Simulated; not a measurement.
# CH₇AlSi₂: single points with varied inputs

Aim: run CH₇AlSi₂ under a spread of inputs, and see what each costs and gives.

The runs use an electronic-structure code, Gaussian basis; the settings change from run to run.

### 1 The molecule

The geometry comes from an earlier relaxation with PBE0-D4 in a triple-zeta def2 set; it is a stationary point, not always the lowest conformer.

11 atoms, charge 0, spin multiplicity 1.

Atoms are counted from 1 here; the program's logs count them from 0.

Bond lengths: Si1–Si2 2.324 Å, Si1–H5 1.488 Å, Si1–H6 1.491 Å, Si1–H7 1.491 Å, Si2–C3 1.935 Å, Si2–Al4 2.327 Å, Si2–H8 1.491 Å, C3–Al4 1.948 Å, C3–H9 1.097 Å, C3–H10 1.089 Å, Al4–H11 1.580 Å. Angles: Si2–Si1–H5 111.5°, Si2–Si1–H6 113.3°, Si2–Si1–H7 107.7°, H5–Si1–H6 108.4°, H5–Si1–H7 108.1°, H6–Si1–H7 107.7°, Si1–Si2–C3 111.4°, Si1–Si2–Al4 115.3°, Si1–Si2–H8 113.4°, C3–Si2–Al4 53.4°, C3–Si2–H8 117.0°, Al4–Si2–H8 129.8°, Si2–C3–Al4 73.6°, Si2–C3–H9 111.8°, Si2–C3–H10 118.8°, Al4–C3–H9 110.7°, Al4–C3–H10 128.7°, H9–C3–H10 109.0° and more.

### 2 RPBE/cc-pVTZ

Input file in.yaml:

```yaml
crystal:
  periodic: [false, false, false]
  atoms:
    - {symbol: Si, position_ang: [-1.458226, 1.357190, 0.062715]}
    - {symbol: Si, position_ang: [-0.363292, -0.630135, 0.565962]}
    - {symbol: C, position_ang: [1.543285, -0.481074, 0.269708]}
    - {symbol: Al, position_ang: [0.844717, -1.569820, -1.186510]}
    - {symbol: H, position_ang: [-2.917504, 1.140762, -0.130462]}
    - {symbol: H, position_ang: [-1.271912, 2.411061, 1.100227]}
    - {symbol: H, position_ang: [-0.892527, 1.875707, -1.216217]}
    - {symbol: H, position_ang: [-0.802942, -1.237066, 1.854419]}
    - {symbol: H, position_ang: [2.114138, -1.097911, 0.974469]}
    - {symbol: H, position_ang: [1.990921, 0.510955, 0.224262]}
    - {symbol: H, position_ang: [1.278842, -2.336670, -2.497775]}
basis:
  gaussian: {orbitals: cc-pVTZ}
hamiltonian: {xc: {name: RPBE}}
```

Started as:

```console
$ dft run in.yaml --threads 2 --pin off --events-out ev --progress --plain --max-ram 4352MiB
```

Log:

```text
Functional definition: RPBE
  name "RPBE"
  cite "Hammer, Hansen & Nørskov, Phys. Rev. B 59, 7413 (1999) doi:10.1103/PhysRevB.59.7413"
  cite "Perdew, Burke & Ernzerhof, Phys. Rev. Lett. 77, 3865 (1996) doi:10.1103/PhysRevLett.77.3865"
  parameter kappa = 0.804
  parameter beta = 0.06672455060314922
  exchange = rpbe_x(kappa = kappa, mu = beta*pi^2/3)
  correlation = pbe_c(beta = beta)
1407 factors; their error is unknown
mean field evaluation 1: about -23488.9323 eV, gradient 6.9e1 eV
mean field evaluation 2: about -23437.8533 eV, gradient 1.2e2 eV
mean field evaluation 4: about -23500.5024 eV, gradient 1.2e1 eV
mean field evaluation 8: about -23501.0753 eV, gradient 1.3e-1 eV
mean field evaluation 16: about -23501.0213 eV, gradient 2.6e-4 eV
mean field -23501.02134865 eV, -863.6466049984 hartree, gradient 7.2e-5 eV, S^2 0.000000; 0 other end points of the search recorded, 0 dependent functions left out
reference -23501.02140130 eV, -863.6466069335 hartree; 27, 27 occupied and 203, 203 virtual orbitals, 1407 factors
Total energy: -23501.02140130 eV, -863.6466069335 hartree
```

Wall time 3.2 s (2 threads of AMD EPYC 7B13, shared host); peak memory 0.3 GiB.

### 3 RPBE/def2-TZVPP

This run has charge +1, multiplicity 2, a grid of angular degree 11, D3(BJ) dispersion.

Edit in.yaml of step 2 so:

```diff
@@ -15,3 +15,6 @@
 basis:
-  gaussian: {orbitals: cc-pVTZ}
-hamiltonian: {xc: {name: RPBE}}
+  gaussian: {orbitals: def2-TZVPP, final_grid: {core_spheres: 5, valence_spheres: 4, degree: 11}}
+total_charge: 1
+magnetization: {spin_polarized: true, initial_magnetization: 1}
+hamiltonian: {xc: {name: RPBE}, dispersion: d3bj}
+output: {forces: true}
```

The command is unchanged.

Log, shortened:

```text
Functional definition: RPBE
  name "RPBE"
  cite "Hammer, Hansen & Nørskov, Phys. Rev. B 59, 7413 (1999) doi:10.1103/PhysRevB.59.7413"
  cite "Perdew, Burke & Ernzerhof, Phys. Rev. Lett. 77, 3865 (1996) doi:10.1103/PhysRevLett.77.3865"
[...]
1438 factors; their error is unknown
[...]
mean field -23493.23846961 eV, -863.3605894693 hartree, gradient 5.6e-5 eV, S^2 0.753609; 2 other end points of the search recorded, 0 dependent functions left out
[...]
reference -23493.23850997 eV, -863.3605909526 hartree; 27, 26 occupied and 228, 229 virtual orbitals, 1438 factors
Total energy: -23495.01413447 eV, -863.4258439491 hartree
Atom 0 at    -1.458226     1.357190     0.062715 Å, force    -0.569072     0.406577    -0.820293 eV/Å
Atom 1 at    -0.363292    -0.630135     0.565962 Å, force     0.414790     1.747762     2.068314 eV/Å
Atom 2 at     1.543285    -0.481074     0.269708 Å, force    -1.397172    -0.396905     1.027097 eV/Å
Atom 3 at     0.844717    -1.569820    -1.186510 Å, force     1.539371    -0.552806    -1.696835 eV/Å
Atom 4 at    -2.917504     1.140762    -0.130462 Å, force    -0.052061    -0.207922     0.023206 eV/Å
Atom 5 at    -1.271912     2.411061     1.100227 Å, force     0.284132    -0.202194     0.319925 eV/Å
Atom 6 at    -0.892527     1.875707    -1.216217 Å, force     0.120069    -0.093946    -0.068708 eV/Å
Atom 7 at    -0.802942    -1.237066     1.854419 Å, force    -0.013947    -0.497306    -0.157560 eV/Å
Atom 8 at     2.114138    -1.097911     0.974469 Å, force     0.060141    -0.398678    -0.139477 eV/Å
Atom 9 at     1.990921     0.510955     0.224262 Å, force    -0.100920     0.270337    -0.579050 eV/Å
Atom 10 at     1.278842    -2.336670    -2.497775 Å, force    -0.285331    -0.074920     0.023382 eV/Å
Dipole moment:     0.318791    -0.510227    -0.178583 e Å
```

Wall time 6.5 s (2 threads of AMD EPYC 7B13, shared host); peak memory 0.41 GiB.

Largest force 2.739 eV/Å, ⟨S²⟩ 0.754.

### 4 revPBE0/cc-pVDZ

Edit in.yaml of step 3 so:

```diff
@@ -15,6 +15,4 @@
 basis:
-  gaussian: {orbitals: def2-TZVPP, final_grid: {core_spheres: 5, valence_spheres: 4, degree: 11}}
-total_charge: 1
-magnetization: {spin_polarized: true, initial_magnetization: 1}
-hamiltonian: {xc: {name: RPBE}, dispersion: d3bj}
+  gaussian: {orbitals: cc-pVDZ}
+hamiltonian: {xc: {name: revPBE0}}
 output: {forces: true}
```

The command is unchanged.

Log, shortened:

```text
Functional definition: revPBE0
  name "revPBE0"
  cite "Zhang & Yang, Phys. Rev. Lett. 80, 890 (1998) doi:10.1103/PhysRevLett.80.890"
  cite "Adamo & Barone, J. Chem. Phys. 110, 6158 (1999) doi:10.1063/1.478522"
  cite "Perdew, Burke & Ernzerhof, Phys. Rev. Lett. 77, 3865 (1996) doi:10.1103/PhysRevLett.77.3865"
[...]
980 factors; integrals over basis functions are off by at most 1.0e-3 eV
[...]
mean field -23496.84234689 eV, -863.4930295165 hartree, gradient 4.1e-5 eV, S^2 0.000000; 0 other end points of the search recorded, 0 dependent functions left out
[...]
reference -23496.84239230 eV, -863.4930311852 hartree; 27, 27 occupied and 76, 76 virtual orbitals, 980 factors
Total energy: -23496.84239230 eV, -863.4930311852 hartree
Atom 0 at    -1.458226     1.357190     0.062715 Å, force    -0.006455    -0.017533     0.008078 eV/Å
Atom 1 at    -0.363292    -0.630135     0.565962 Å, force    -0.286883    -0.011723     0.091676 eV/Å
Atom 2 at     1.543285    -0.481074     0.269708 Å, force     0.125108     0.081442     0.026538 eV/Å
Atom 3 at     0.844717    -1.569820    -1.186510 Å, force    -0.015839    -0.240361    -0.341693 eV/Å
Atom 4 at    -2.917504     1.140762    -0.130462 Å, force    -0.240190    -0.033361    -0.029753 eV/Å
Atom 5 at    -1.271912     2.411061     1.100227 Å, force     0.032465     0.167059     0.173514 eV/Å
Atom 6 at    -0.892527     1.875707    -1.216217 Å, force     0.081363     0.092415    -0.204272 eV/Å
Atom 7 at    -0.802942    -1.237066     1.854419 Å, force    -0.063771    -0.100764     0.194472 eV/Å
Atom 8 at     2.114138    -1.097911     0.974469 Å, force     0.177531    -0.187559     0.219353 eV/Å
Atom 9 at     1.990921     0.510955     0.224262 Å, force     0.166061     0.325049    -0.018959 eV/Å
Atom 10 at     1.278842    -2.336670    -2.497775 Å, force     0.030610    -0.074666    -0.118954 eV/Å
Dipole moment:     0.193102    -0.134723    -0.080276 e Å
```

Wall time 2.7 s (2 threads of AMD EPYC 7B13, shared host).

Largest force 0.418 eV/Å, dipole 1.19 D.

### 5 PBEsol/pcseg-2

This run has atoms shaken by 0.08 Å, density fitting with def2-universal-jkfit, finite nuclei, D3(BJ) dispersion, the search for lower states set to off.

Input file in.yaml:

```yaml
crystal:
  periodic: [false, false, false]
  atoms:
    - {symbol: Si, position_ang: [-1.531848, 1.302545, 0.250194]}
    - {symbol: Si, position_ang: [-0.311939, -0.529223, 0.451138]}
    - {symbol: C, position_ang: [1.443123, -0.517533, 0.293671]}
    - {symbol: Al, position_ang: [0.940735, -1.485915, -1.120066]}
    - {symbol: H, position_ang: [-2.931332, 1.180364, -0.107210]}
    - {symbol: H, position_ang: [-1.144237, 2.304595, 1.042228]}
    - {symbol: H, position_ang: [-1.034445, 1.868075, -1.359414]}
    - {symbol: H, position_ang: [-0.751213, -1.167046, 1.871041]}
    - {symbol: H, position_ang: [2.054980, -0.972964, 1.016862]}
    - {symbol: H, position_ang: [2.119191, 0.662866, 0.258104]}
    - {symbol: H, position_ang: [1.227481, -2.314620, -2.364933]}
basis:
  gaussian: {orbitals: pcseg-2, fitting: {mean_field: def2-universal-jkfit}, nuclear_model: gaussian}
hamiltonian: {xc: {name: PBEsol}, dispersion: d3bj}
scf: {lower_state_search: off}
output: {forces: true}
```

The command is unchanged.

Log, shortened:

```text
Functional definition: PBEsol
  name "PBEsol"
  cite "Perdew et al., Phys. Rev. Lett. 100, 136406 (2008) doi:10.1103/PhysRevLett.100.136406"
  cite "Perdew, Burke & Ernzerhof, Phys. Rev. Lett. 77, 3865 (1996) doi:10.1103/PhysRevLett.77.3865"
  parent pbesol
[...]
585 factors; integrals over basis functions are off by at most 1.4e0 eV
[...]
mean field -23439.48291928 eV, -861.3851094314 hartree, gradient 2.1e-6 eV, S^2 0.000000; 0 other end points of the search recorded, 0 dependent functions left out
[...]
reference -23439.48298467 eV, -861.3851118345 hartree; 27, 27 occupied and 203, 203 virtual orbitals, 585 factors
Total energy: -23439.61004203 eV, -861.3897811061 hartree
Atom 0 at    -1.531848     1.302545     0.250194 Å, force     0.249363    -0.834235    -5.207141 eV/Å
Atom 1 at    -0.311939    -0.529223     0.451138 Å, force    -3.562463    -1.611500     2.824908 eV/Å
Atom 2 at     1.443123    -0.517533     0.293671 Å, force     5.116693     6.086945     0.494699 eV/Å
Atom 3 at     0.940735    -1.485915    -1.120066 Å, force    -0.817097    -1.603350    -2.366567 eV/Å
Atom 4 at    -2.931332     1.180364    -0.107210 Å, force    -0.932518    -0.179258     0.296964 eV/Å
Atom 5 at    -1.144237     2.304595     1.042228 Å, force     0.762703     3.018866     2.500279 eV/Å
Atom 6 at    -1.034445     1.868075    -1.359414 Å, force    -0.449867    -0.609880     2.044412 eV/Å
Atom 7 at    -0.751213    -1.167046     1.871041 Å, force     0.311207     0.332618    -1.154122 eV/Å
Atom 8 at     2.054980    -0.972964     1.016862 Å, force     0.840664    -1.031075     1.483067 eV/Å
Atom 9 at     2.119191     0.662866     0.258104 Å, force    -1.904040    -3.085262    -0.126215 eV/Å
Atom 10 at     1.227481    -2.314620    -2.364933 Å, force     0.385356    -0.483868    -0.790284 eV/Å
Dipole moment:     0.337830    -0.141435     0.015106 e Å
Checks for a lower state left out: stability, starts, cluster_reference, orbital_swaps, neighbouring_geometries, increment
```

Run time: 2.2 s. Hardware: 2 threads of AMD EPYC 7B13, shared host; peak memory 0.27 GiB.

Largest force 7.967 eV/Å, dipole 1.76 D.

### 6 wB97/aug-cc-pVDZ

This run has charge -1, multiplicity 2, atoms shaken by 0.08 Å, finite nuclei.

Input file in.yaml:

```yaml
crystal:
  periodic: [false, false, false]
  atoms:
    - {symbol: Si, position_ang: [-1.502547, 1.422006, 0.118042]}
    - {symbol: Si, position_ang: [-0.355438, -0.717468, 0.589381]}
    - {symbol: C, position_ang: [1.662012, -0.681879, 0.298956]}
    - {symbol: Al, position_ang: [0.790850, -1.451829, -1.192086]}
    - {symbol: H, position_ang: [-2.943593, 1.086599, -0.006469]}
    - {symbol: H, position_ang: [-1.339309, 2.401164, 1.031084]}
    - {symbol: H, position_ang: [-0.734632, 1.955592, -1.188988]}
    - {symbol: H, position_ang: [-0.789265, -1.220792, 1.792905]}
    - {symbol: H, position_ang: [2.069597, -1.050848, 1.061719]}
    - {symbol: H, position_ang: [2.049880, 0.569143, 0.356470]}
    - {symbol: H, position_ang: [1.206669, -2.418575, -2.396074]}
basis:
  gaussian: {orbitals: aug-cc-pVDZ, nuclear_model: gaussian}
total_charge: -1
magnetization: {spin_polarized: true, initial_magnetization: 1}
hamiltonian: {xc: {name: wB97}}
```

Same command.

Log, shortened:

```text
Functional definition: wB97
  name "wB97"
  cite "Chai & Head-Gordon, J. Chem. Phys. 128, 084106 (2008) doi:10.1063/1.2834918"
  cite "Becke, J. Chem. Phys. 107, 8554 (1997) doi:10.1063/1.475007"
[...]
  # The coefficients of nought are those of the uniform gas.
[...]
      + integral(e_c_pw_opposite_spin*poly(b97_u_opposite, 1, cos1, cos2, cos3, cos4))
1666 factors; their error is unknown
887 factors; integrals over basis functions are off by at most 1.2e-5 eV
[...]
mean field -23498.75977725 eV, -863.5634937823 hartree, gradient 4.4e-5 eV, S^2 0.754971; 2 other end points of the search recorded, 0 dependent functions left out
reference -23498.75976075 eV, -863.5634931763 hartree; 28, 27 occupied and 139, 140 virtual orbitals, 1666 factors
Total energy: -23498.75976075 eV, -863.5634931763 hartree
```

Run time: 27 s. Hardware: 2 threads of AMD EPYC 7B13, shared host; peak memory 0.72 GiB.

⟨S²⟩ 0.755.

(Part 1 of 2 ends here.)
